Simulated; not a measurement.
**Ta2O3: one candidate structure**

Where does Ta2O3 go from the start given, structure listed in a database for this formula (C2/m, No. 12)?

Program: an electronic-structure code. Level of theory: DFT PBE, scalar-relativistic, plane waves, PAW. These are calculated values, not measurements.

### 1 The structure to begin with

It takes space group C2/m (No. 12, monoclinic). Conventional cell: a = 11.921 Å, b = 2.838 Å, c = 7.596 Å, α = 90.00°, β = 113.83°, γ = 90.00°. Ta (site symmetry m) is surrounded by 6 O at 2.08 to 2.27 Å. Around Ta (site symmetry m) lie 6 O at 2.04 to 2.22 Å. Around O (site symmetry m) lie 4 Ta at 2.09 to 2.22 Å. O (site symmetry m) is surrounded by 5 Ta at 2.22 to 2.27 Å. O (site symmetry m) has 3 Ta at 2.04 to 2.08 Å as nearest neighbours.

Coordinates:

```
CELL_PARAMETERS angstrom
5.96074 -1.41894 0.00000
5.96074 1.41894 0.00000
-3.06918 0.00000 6.94796
ATOMIC_POSITIONS crystal
Ta 0.16401 0.16401 0.84450
Ta 0.83599 0.83599 0.15550
Ta 0.34032 0.34032 0.64281
Ta 0.65968 0.65968 0.35719
O 0.13828 0.13828 0.55541
O 0.86172 0.86172 0.44459
O 0.18675 0.18675 0.15351
O 0.81325 0.81325 0.84649
O 0.47345 0.47345 0.20782
O 0.52655 0.52655 0.79218
```

### 2 Quick check of gap, pressure and forces

File input.yaml:

```yaml
crystal:
  lattice:
    - [5.960737, -1.418943, 0.0]
    - [5.960737, 1.418943, 0.0]
    - [-3.06918, 0.0, 6.947964]
  atoms:
    - { symbol: Ta, position: [0.164007, 0.164007, 0.844502] }
    - { symbol: Ta, position: [0.835993, 0.835993, 0.155498] }
    - { symbol: Ta, position: [0.340318, 0.340318, 0.642808] }
    - { symbol: Ta, position: [0.659682, 0.659682, 0.357192] }
    - { symbol: O, position: [0.138285, 0.138285, 0.55541] }
    - { symbol: O, position: [0.861715, 0.861715, 0.44459] }
    - { symbol: O, position: [0.186752, 0.186752, 0.153505] }
    - { symbol: O, position: [0.813248, 0.813248, 0.846495] }
    - { symbol: O, position: [0.473453, 0.473453, 0.207822] }
    - { symbol: O, position: [0.526547, 0.526547, 0.792178] }
basis:
  ecutwfc: 420
kpoints:
  mp_grid: { grid: [6, 6, 4] }
hamiltonian:
  xc: pbe
scf:
  occupations: { method: gaussian, width: 0.1 }
  lower_state_search: "off"
output:
  forces: true
  stress: true
  eigenvalues: true
```

Launch:

```bash
$ dft run input.yaml --threads 1 --pin off --max-ram 2560MiB --backend cpu --events-out ev --progress --plain --runs-dir out
```

The log of the run (excerpt; [...] marks lines left out):

```text
[...]
SCF converged after 8 iterations
Free energy (F): -43140.492795 eV
[...]
E sigma→0 (E₀):  -43140.489398 eV
Entropy (-TS):   -0.006795 eV (-0.679 meV/atom)
Fermi energy:    15.376314 eV
[...]
--- Forces (eV/Å), atoms counted from 1 ---
  atom   1  Ta     0.02170977     0.00000000     0.06672367
  atom   2  Ta    -0.02170977    -0.00000000    -0.06672367
  atom   3  Ta    -0.14242821     0.00000000    -0.04423782
  atom   4  Ta     0.14242821     0.00000000     0.04423782
  atom   5  O     -0.02565816     0.00000000     0.07515591
  atom   6  O      0.02565816    -0.00000000    -0.07515591
  atom   7  O     -0.06464096    -0.00000000     0.02898594
  atom   8  O      0.06464096     0.00000000    -0.02898594
[...]
--- Stress (GPa, compression-positive) ---
       -1.151406      -0.000000      -0.778160
       -0.000000      -1.065156       0.000000
       -0.778157       0.000000      -1.276385
  P = ⅓ Tr σ = -1.1643 GPa (-11.643 kbar)
--- Band table (eV; the first three rows and the last of 47) ---
[...]
```

Run time: 23 s. Hardware: 1 thread of Intel Xeon Platinum 8259CL at 2.50GHz (Skylake/Cascade Lake), shared host; peak memory 0.57 GiB.

Read-out: pressure -1.2 GPa, largest force 0.15 eV/Å, gap on this mesh 0.10 eV. By this gap the next run takes a mesh of 14×14×6 and a smearing of 0.01 eV.

(Continued in part 2 of 4.)
